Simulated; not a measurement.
# CO on a Ca(111) slab cut from the Fm-3m phase: a line through a two-coordinate scan, part 2 of 4

How does the energy of CO on a Ca(111) slab cut from the Fm-3m phase (8 atoms of substrate and one adsorbate in a 2 × 2 cell) vary with height of C9 above the plane of Ca5, at position of C9 along the long diagonal of the hexagonal surface cell, from above Ca5 = 6.01 Å?

DFT PBE, scalar-relativistic, plane waves, PAW. The steps go on from the part before.

**5. Grid point (6.01 Å, 3.13 Å)**

input.yaml reads:

```yaml
crystal:
  lattice:
    - [7.8132359319, 0.0, 0.0]
    - [-3.9066179659, 6.7664608028, 0.0]
    - [0.0, 0.0, 21.1477493937]
  atoms:
    - { symbol: Ca, position: [0.3333333333, 0.1666666667, 0.1891454228] }
    - { symbol: Ca, position: [0.3333333333, 0.6666666667, 0.1891454228] }
    - { symbol: Ca, position: [0.8333333333, 0.1666666667, 0.1891454228] }
    - { symbol: Ca, position: [0.8333333333, 0.6666666667, 0.1891454228] }
    - { symbol: Ca, position: [0.1666666667, 0.3333333333, 0.3308980669] }
    - { symbol: Ca, position: [0.1666666667, 0.8333333333, 0.3308980669] }
    - { symbol: Ca, position: [0.6666666667, 0.3333333333, 0.3308980669] }
    - { symbol: Ca, position: [0.6666666667, 0.8333333333, 0.3308980669] }
    - { symbol: C, position: [0.6111111111, -0.1111111111, 0.4789043602] }
    - { symbol: O, position: [0.6111111111, -0.1111111111, 0.5332836693] }
basis:
  ecutwfc: 420
kpoints:
  mp_grid: { grid: [6, 6, 1] }
hamiltonian:
  xc: pbe
scf:
  occupations: { method: gaussian, width: 0.1 }
output:
  forces: true
  eigenvalues: true
  write_density: true
  write_potential: true
  elf: true
  volumetric_format: npy
efield:
  axis: 3
  dipole_correction: true
  ramp_width: 0.04
```

Launch:

```console
$ dft run input.yaml --threads 4 --pin off --max-ram 12288MiB --backend cpu --events-out ev --progress --plain --runs-dir out
```

The log of the run:

```text
Warning: RAYON_NUM_THREADS=4 ignored (pool sized by the plan → 4); use --threads N
Engine: dft, x86_64-unknown-linux-gnu
Pseudopotentials: kind: paw
Pseudopotential: Ca, paw, valence charge 10, recommended cutoff 420 eV (normal), Ca.paw
Pseudopotential: C, paw, valence charge 4, recommended cutoff 420 eV (normal), C.paw
Pseudopotential: O, paw, valence charge 6, recommended cutoff 420 eV (normal), O.paw
Functional definition: PBE
  parameter kappa = 0.804
  parameter beta = 0.06672455060314922
  exchange = pbe_x(kappa = kappa, mu = beta*pi^2/3)
  correlation = pbe_c(beta = beta)
Crystal: 10 atoms, lattice volume = 1118.038 Å³
Basis set: ecut = 420 eV, 21773 PW (Γ), exchange–correlation on 108×108×288 points (8 copies of the dense FFT grid, shifted against one another)
Bands: 55, of which v1, the nominal top of the filled ones, is band 45 counted from 1 (44 counted from 0)
Symmetry: 2 space group operations
Space group: Cm (ITA 8), of the structure as read, at distance tolerance 1.0e-4 Å
k-points: 13 of 36 (time reversal used)
Non-local potential: Ca, projectors of the file, l = 0: 3, l = 1: 2, l = 2: 2
Non-local potential: C, projectors of the file, l = 0: 2, l = 1: 2, l = 2: 1
Non-local potential: O, projectors of the file, l = 0: 2, l = 1: 2, l = 2: 1
PAW form: soft (Blöchl's): semilocal exchange-correlation on the pseudo side does not see the compensation charge
PAW one-centre angular grid: Ca, 110 points (default); XC on 64 Gauss nodes
PAW one-centre angular grid: C, 110 points (default); XC on 64 Gauss nodes
PAW one-centre angular grid: O, 110 points (default); XC on 64 Gauss nodes
Initial density: superposition of atomic densities (neutral atoms: chi_scale 0, normalization atom), corrected by the library's trained network
Initial wavefunctions: pseudopotential atomic-orbital guess
Functional: x = pbe(κ = 0.804, μ = 0.2195149727645171), c = pbe(β = 0.06672455060314922)
SCF iter   1: F=—  HF=-15348.910586 eV  |F-HF|=—  |Δ(HF+E_count)|=         —  Δρ=2.61e-3  dr2=8.11e-1  ethr=1.77e-3  p=-0.395 e·Å  D=-6.39e-2 V/Å  ΔV_dip=1.35 eV  dr2_dipole=3.49e-1  V_vac-E_F(+/−)=4.24/2.89 eV  ⟨swp⟩=17.6  Hψ=4971  notcnv=0
efield: sawtooth ramp at fractional position 0.8412 (placed from the atoms, in the widest stretch of the axis that holds none; the zero of the levels goes with the place), width 0.0400; the density the first Hamiltonian is built on has a dipole p = -0.395 e·Å; the dipole correction subtracts the counter field D = -6.39e-2 V/Å, which shifts the + side's vacuum level by +1.35 eV against the − side's; the planar-averaged density in the ramp window peaks in size at 2.6e-5 e/Å³
preconditioner: auto → LDOS  [metal: Δε(μ)=0.048 eV  Ē_g=3.365 eV  σ=0.100 eV  W_gap=0.26  n_scr=108 (ndim 8)  ℏωp=5.2 eV  f_vac=0.574  D(μ)=8.39/eV (n_scr^D=36)  β→1.0]
SCF iter   2: F=—  HF=-15348.905396 eV  |F-HF|=—  |Δ(HF+E_count)|=   5.19e-3  Δρ=5.99e-3  dr2=3.61e0  ethr=9.01e-4  p=-0.022 e·Å  D=-3.49e-3 V/Å  ΔV_dip=0.07 eV  dr2_dipole=1.43e0  V_vac-E_F(+/−)=2.95/2.88 eV  ⟨swp⟩=4.8  Hψ=1288  notcnv=0  defer=13  recentre
SCF iter   3: F=—  HF=-15348.827872 eV  |F-HF|=—  |Δ(HF+E_count)|=   7.75e-2  Δρ=1.74e-3  dr2=3.38e-1  ethr=9.01e-4  p=-0.276 e·Å  D=-4.46e-2 V/Å  ΔV_dip=0.94 eV  dr2_dipole=1.21e-1  V_vac-E_F(+/−)=3.76/2.82 eV  ⟨swp⟩=5.0  Hψ=1240  notcnv=0  defer=4
SCF iter   4: F=—  HF=-15348.774282 eV  |F-HF|=—  |Δ(HF+E_count)|=   5.36e-2  Δρ=7.03e-4  dr2=8.64e-3  ethr=3.75e-4  p=-0.143 e·Å  D=-2.32e-2 V/Å  ΔV_dip=0.49 eV  dr2_dipole=3.45e-4  V_vac-E_F(+/−)=3.23/2.74 eV  ⟨swp⟩=3.2  Hψ=1094  notcnv=0  defer=2
SCF iter   5: F=—  HF=-15348.775799 eV  |F-HF|=—  |Δ(HF+E_count)|=   1.52e-3  Δρ=6.43e-4  dr2=4.07e-2  ethr=9.59e-6  p=-0.110 e·Å  D=-1.77e-2 V/Å  ΔV_dip=0.37 eV  dr2_dipole=1.60e-2  V_vac-E_F(+/−)=3.09/2.71 eV  ⟨swp⟩=3.2  Hψ=1272  notcnv=0  defer=2
SCF iter   6: F=—  HF=-15348.773207 eV  |F-HF|=—  |Δ(HF+E_count)|=   2.59e-3  Δρ=1.33e-4  dr2=1.45e-3  ethr=9.59e-6  p=-0.129 e·Å  D=-2.09e-2 V/Å  ΔV_dip=0.44 eV  dr2_dipole=4.32e-4  V_vac-E_F(+/−)=3.15/2.71 eV  ⟨swp⟩=2.2  Hψ=857  notcnv=0  defer=2
SCF iter   7: F=—  HF=-15348.773147 eV  |F-HF|=—  |Δ(HF+E_count)|=   5.93e-5  Δρ=2.98e-5  dr2=2.62e-5  ethr=1.61e-6  p=-0.133 e·Å  D=-2.15e-2 V/Å  ΔV_dip=0.45 eV  dr2_dipole=1.31e-6  V_vac-E_F(+/−)=3.16/2.71 eV  ⟨swp⟩=2.2  Hψ=868  notcnv=0  defer=1
SCF iter   8: F=—  HF=-15348.773658 eV  |F-HF|=—  |Δ(HF+E_count)|=   5.11e-4  Δρ=2.26e-5  dr2=1.20e-5  ethr=2.92e-8  p=-0.133 e·Å  D=-2.15e-2 V/Å  ΔV_dip=0.45 eV  dr2_dipole=2.17e-6  V_vac-E_F(+/−)=3.16/2.70 eV  ⟨swp⟩=3.2  Hψ=1261  notcnv=0  defer=1
SCF iter   9: F=—  HF=-15348.773657 eV  |F-HF|=—  |Δ(HF+E_count)|=   9.44e-7  Δρ=7.52e-6  dr2=3.63e-6  ethr=1.33e-8  p=-0.133 e·Å  D=-2.15e-2 V/Å  ΔV_dip=0.45 eV  dr2_dipole=1.37e-6  V_vac-E_F(+/−)=3.16/2.70 eV  ⟨swp⟩=2.2  Hψ=1095  notcnv=0  defer=1
SCF iter  10: F=—  HF=-15348.773657 eV  |F-HF|=—  |Δ(HF+E_count)|=   1.43e-8  Δρ=3.40e-6  dr2=7.44e-7  ethr=4.03e-9  p=-0.133 e·Å  D=-2.15e-2 V/Å  ΔV_dip=0.45 eV  dr2_dipole=2.14e-7  V_vac-E_F(+/−)=3.16/2.70 eV  ⟨swp⟩=2.0  Hψ=786  notcnv=0  defer=1
SCF iter  11: F=-15348.773657 eV  HF=-15348.773657 eV  |F-HF|=2.51e-9  |Δ(HF+E_count)|=   4.71e-8  Δρ=5.74e-7  dr2=4.86e-9  ethr=1.11e-10  p=-0.132 e·Å  D=-2.14e-2 V/Å  ΔV_dip=0.45 eV  dr2_dipole=3.04e-10  V_vac-E_F(+/−)=3.16/2.70 eV  ⟨swp⟩=22.7  Hψ=7145  notcnv=0
WARN: efield: at this solve's end the planar-averaged density reaches 1.22e-5 e/Å³ inside the ramp window [0.7939, 0.9285] (bound 1e-5 e/Å³); the window's nearer edge stands 5.51 Å from this solve's nearest atom along the axis. Its work functions, free energy, forces, stress, dipole, levels and responses can be off, and this figure does not tell by how much. A short vacuum, a low `basis.ecutwfc` or `basis.ecutrho_ratio` and negative occupations (`scf.occupations.method`) can put density there. See the manual's quickstart, § The vacuum guard
SCF 1 converged in 11 iterations: F = -15348.773657 eV  dr2 = 4.86e-9
WARN: The output density's exchange-correlation potential varies sharply where the density is thin. Do not read a vacuum level from v_tot or v_xc, or from such a field of the output density. On a cell that repeats whose density bears no net charge and no dipole along the vacuum's axis use v_es (v_loc + v_h of the components); under efield.dipole_correction with no amplitude use v_es + v_field, which holds any external_charges[].barrier, or the levels of the report's work_function block, which leave it out; under a non-zero efield.amplitude the vacuum is tilted and has no level; on a cell that repeats and bears such a dipole with no correction it is tilted too, and efield.dipole_correction with no amplitude gives each side of its ramp a level where efield: is served; in a cell that repeats whose density bears a net charge (total_charge, or a fill off its count) it is curved and has none; of a slab under crystal.periodic whose density bears no net charge use v_es, which has a level on each side, short of where the two are joined; of another it falls or rises all the way out and has none; of a slab beside external_charges read slab_vacuum_level instead, which it has where they leave it neutral. The grid or the basis barely resolves most such structure, and the values can differ between equally converged runs; as a rule a tighter scf.convergence.dr2_threshold does not remove it. Where the density itself ripples (under the LDA too) a higher basis.ecutwfc lessens it. The files hold the spikes' plane waves up to the density's cutoff. Files: v_tot_of_output_density and the like, and their columns of v_z.tsv (output.write_potential); v_xc_of_output_density and the like, and their columns of v_comp_z.tsv (output.write_potential_components). Measured: with its Gaussian average of σ = 0.25 Å subtracted twice, the exchange-correlation potential is over 0.1 eV at 120 of the grid points where the equally averaged density (valence and model cores) is under 1e-3 e/Å³, and 0.225 eV at the most among them, at an averaged density of 1.1e-7 e/Å³. See output.write_potential in the manual, Limitations
SCF converged after 11 iterations
Free energy (F): -15348.773657 eV
Harris-Foulkes:  -15348.773657 eV  (|F-HF|=2.51e-9)
Internal energy: -15348.712665 eV  (E = F + TS)
E sigma→0 (E₀):  -15348.743161 eV
Entropy (-TS):   -0.060992 eV (-6.099 meV/atom)
Fermi energy:    -0.236323 eV
Dipole field:    D = -0.021454 V/Å  (p = -0.132558 e·Å, saw-weighted, corrected)
Work function:   Φ+ = 3.1558 eV   Φ− = 2.7020 eV
Levels:          The Fermi level and band energies are counted from a zero that moves with the ramp; work functions are not
Vacuum region:   at the solve's end the planar-averaged density reaches 1.22e-5 e/Å³ inside the ramp window [0.7939, 0.9285] (bound 1e-5 e/Å³)
--- Per-component energies (eV) ---
  E_band       = -1959.316270
  E_kinetic    = 2455.705785
  E_local      = -28756.440645  (includes V_loc(G=0)·N_el)
  E_nonlocal   = 587.409063
  E_hartree    = 12906.634030
  E_xc         = -1201.888109
  E_vxc        = -1498.937570  (∫ρ·V_xc dr)
  E_paw        = -7122.495921  (= ΣΔE_a)
  E_vpaw       = -557.339420  (= ΣTr[D̂ρ^β])
  E_aug_tail   = 0.002391  (compensation charges beyond the density's cutoff)
  E_efield     = 0.001422  (sawtooth field / dipole correction)
  E_vefield    = -2.988107  (∫n·V_field dr)
  E_ewald      = 5782.359320
  E_smearing   = -0.060992  (= −TS)
  E_closure    = -0.000000  (closes the sum)
  Σ components = -15348.773657   (vs F -15348.773657, Δ=0.00e0)
--- Forces (eV/Å), atoms counted from 1 ---
  atom   1  Ca     0.01301397    -0.00751362     0.02695694
  atom   2  Ca     0.01222819     0.01431594     0.00886429
  atom   3  Ca    -0.00628387    -0.01774789     0.00886429
  atom   4  Ca    -0.01701087     0.00982123     0.01969240
  atom   5  Ca    -0.00372588     0.00215114     0.00751651
  atom   6  Ca     0.00959721    -0.01199968     0.00802039
  atom   7  Ca     0.01519064    -0.00231159     0.00802039
  atom   8  Ca    -0.08903999     0.05140726     0.30691339
  atom   9  C      0.11543551    -0.06664672     0.18189131
  atom  10  O     -0.04940006     0.02852114    -0.57666719
  max |Σ_I F_I| component: 7.27e-5 eV/Å
--- Band table (eV; the first three rows and the last of 13) ---
  k-point 0: bands = ["-42.6204", "-42.6129", "-42.6100", "-42.6062", "-42.5959", "-42.5876", "-42.5848", "-42.4812", "-25.8957", "-23.7126", "-23.6779", "-23.6769", "-23.6728", "-23.6498", "-23.6454", "-23.6305", "-23.6122", "-23.5976", "-23.5966", "-23.5931", "-23.5841", "-23.5807", "-23.5442", "-23.5391", "-23.5389", "-23.5202", "-23.5202", "-23.5134", "-23.5005", "-23.4979", "-23.4969", "-23.4329", "-23.4301", "-11.0534", "-8.5764", "-8.5662", "-6.5176", "-3.8973", "-2.3894", "-1.1035", "-1.1033", "-1.0836", "-0.9195", "-0.9136", "-0.9049", "-0.1746", "-0.1179", "-0.0371", "-0.0145", "0.0487", "0.1047", "0.3456", "0.3918", "0.3944", "0.4453"]
  k-point 1: bands = ["-42.6200", "-42.6129", "-42.6102", "-42.6063", "-42.5958", "-42.5875", "-42.5850", "-42.4812", "-25.8958", "-23.7109", "-23.6819", "-23.6760", "-23.6683", "-23.6483", "-23.6441", "-23.6290", "-23.6091", "-23.5953", "-23.5938", "-23.5898", "-23.5813", "-23.5785", "-23.5466", "-23.5424", "-23.5381", "-23.5254", "-23.5219", "-23.5147", "-23.5065", "-23.5012", "-23.4950", "-23.4348", "-23.4323", "-11.0534", "-8.5765", "-8.5664", "-6.5165", "-3.7944", "-2.2910", "-1.6911", "-1.2930", "-1.2767", "-0.6662", "-0.6510", "-0.6013", "-0.1953", "-0.1254", "-0.1136", "-0.0351", "0.0958", "0.1751", "0.3821", "0.4097", "0.4142", "0.4557"]
  k-point 2: bands = ["-42.6191", "-42.6130", "-42.6107", "-42.6065", "-42.5956", "-42.5872", "-42.5857", "-42.4812", "-25.8958", "-23.7065", "-23.6874", "-23.6750", "-23.6625", "-23.6453", "-23.6410", "-23.6269", "-23.6007", "-23.5916", "-23.5851", "-23.5819", "-23.5731", "-23.5705", "-23.5536", "-23.5497", "-23.5384", "-23.5359", "-23.5298", "-23.5230", "-23.5139", "-23.5052", "-23.4940", "-23.4410", "-23.4346", "-11.0534", "-8.5766", "-8.5667", "-6.5142", "-3.4922", "-2.3910", "-1.9997", "-1.4567", "-1.4370", "-1.0067", "-0.3744", "-0.3097", "-0.1522", "-0.1105", "-0.0595", "0.0865", "0.1777", "0.3185", "0.3842", "0.4090", "0.4744", "0.5465"]
  k-point 12: bands = ["-42.6189", "-42.6129", "-42.6100", "-42.6073", "-42.5950", "-42.5889", "-42.5848", "-42.4812", "-25.8957", "-23.7046", "-23.6872", "-23.6758", "-23.6642", "-23.6396", "-23.6382", "-23.6278", "-23.5966", "-23.5905", "-23.5810", "-23.5682", "-23.5642", "-23.5631", "-23.5560", "-23.5551", "-23.5498", "-23.5411", "-23.5375", "-23.5331", "-23.5144", "-23.5049", "-23.4943", "-23.4462", "-23.4333", "-11.0534", "-8.5771", "-8.5664", "-6.5130", "-3.0393", "-2.9831", "-1.6119", "-1.5301", "-1.5117", "-1.4430", "-0.3238", "-0.1899", "-0.1270", "0.0172", "0.0376", "0.1207", "0.2319", "0.2675", "0.3509", "0.3973", "0.5498", "0.7263"]
```

Wall time 16 s (4 threads of AMD EPYC 9B14 (Zen 4), shared host); peak memory 2 GiB.

This gives work function 3.16 eV (top face), 2.70 eV (bottom face); dipole along +c -0.133 e·Å per cell.

Plane-averaged electrostatic potential energy of an electron across the slab, counted from the Fermi level:

z (Å), V (eV) and a bar:
```
     0.00       2.69 #############################
     0.29       2.68 #############################
     0.59       2.66 #############################
     1.17       2.56 #############################
     1.47       2.46 ############################
     1.76       2.28 ############################
     2.06       1.98 ###########################
     2.35       1.48 ##########################
     2.64       0.70 ########################
     3.23      -2.77 ################
     3.52      -6.25 ########
     3.82      -9.20 #
     4.11      -9.46 #
     4.41      -6.75 #######
     4.99      -0.27 ######################
     5.29       0.92 #########################
     5.58       1.13 #########################
     5.87       0.41 ########################
     6.17      -1.52 ###################
     6.46      -5.01 ###########
     7.05      -9.71 
     7.34      -7.79 ####
     7.64      -4.23 #############
     7.93      -1.34 ####################
     8.22       0.27 #######################
     8.81       1.92 ###########################
     9.11       2.28 ############################
     9.40       2.30 ############################
     9.69       1.78 ###########################
     9.99       1.03 #########################
    10.57       1.74 ###########################
    10.87       1.81 ###########################
    11.16       1.56 ##########################
    11.46       1.76 ###########################
    11.75       2.41 ############################
    12.04       2.98 ##############################
    12.63       3.14 ##############################
    12.92       3.15 ##############################
    13.22       3.15 ##############################
    13.51       3.16 ##############################
    13.80       3.16 ##############################
    14.39       3.16 ##############################
    14.69       3.16 ##############################
    14.98       3.16 ##############################
    15.27       3.16 ##############################
    15.57       3.16 ##############################
    15.86       3.16 ##############################
    16.45       3.16 ##############################
    16.74       3.16 ##############################
    17.04       3.16 ##############################
```

Axes a, b and c in the maps are those of this run's conventional cell (a, b, c = 13.533, 7.813, 21.148 Å).

Density in a lattice plane of the grid's cell (edges 13.53 and 21.15 Å, at 0.250 of the third edge), which holds Ca and C and O.

Values in e/Å³, 12 rows by 8 columns:
```
0.00 0.00 0.00 0.00 0.00 0.00 0.00 0.00
0.00 0.00 0.00 0.00 0.00 0.00 0.00 0.00
0.00 0.00 0.00 0.00 0.00 0.00 0.00 0.00
0.00 0.00 0.00 0.00 0.00 0.00 0.00 0.00
0.00 0.00 0.00 0.15 0.00 0.00 0.00 0.00
0.00 0.00 0.03 2.73 0.01 0.00 0.00 0.00
0.01 0.01 0.02 0.11 0.02 0.01 0.01 0.01
0.18 0.06 0.06 3.14 0.18 0.06 0.06 3.14
0.06 0.07 0.05 0.06 0.06 0.07 0.05 0.06
0.12 1.55 0.05 0.05 0.12 1.55 0.05 0.05
0.01 0.01 0.01 0.01 0.01 0.01 0.01 0.01
0.00 0.00 0.00 0.00 0.00 0.00 0.00 0.00
```
Columns run along the first of these edges and rows up along the second, over one cell in 8 and 12 even steps from the bottom left corner. Atoms in the plane (fractional): Ca at (0.08, 0.19), Ca at (0.58, 0.19), Ca at (0.92, 0.33), Ca at (0.42, 0.33), C at (0.36, 0.48), O at (0.36, 0.53).

ELF in the same plane.

Ten even steps from ' ' (0.00) to '@' (0.98):
```
                                
                                
                                
                                
                                
                                
                                
          ::==..                
        ..%%%%**                
        ..**%%==                
......  ..@@@@%%    ............
..****++..      ..**++++++--    
..##****##  %%%%..##**++##..%%%%
  **++++##::**%%  **++++**..**%%
::    ==++++----::    ==++++----
..%%%%..**++++**..%%%%..##++****
  ##==..##**####  ##==..##**####
::  ..--====++++--  ..::--======
          ......                
                                
```
Columns run along the first of these edges and rows up along the second, over one cell in 16 and 20 even steps from the bottom left corner. Atoms in the plane (fractional): Ca at (0.08, 0.19), Ca at (0.58, 0.19), Ca at (0.92, 0.33), Ca at (0.42, 0.33), C at (0.36, 0.48), O at (0.36, 0.53).

Both are smooth fields of the valence electrons: close to the nuclei they are not physical.

The highest ELF values outside the cores: 0.99 beside C, off the lines to its neighbours, 0.7 Å from C; 0.91 beside O, off the lines to its neighbours, 0.7 Å from O; 0.83 in the shell around O, 0.6 Å from O.

[end of part 2 of 4]
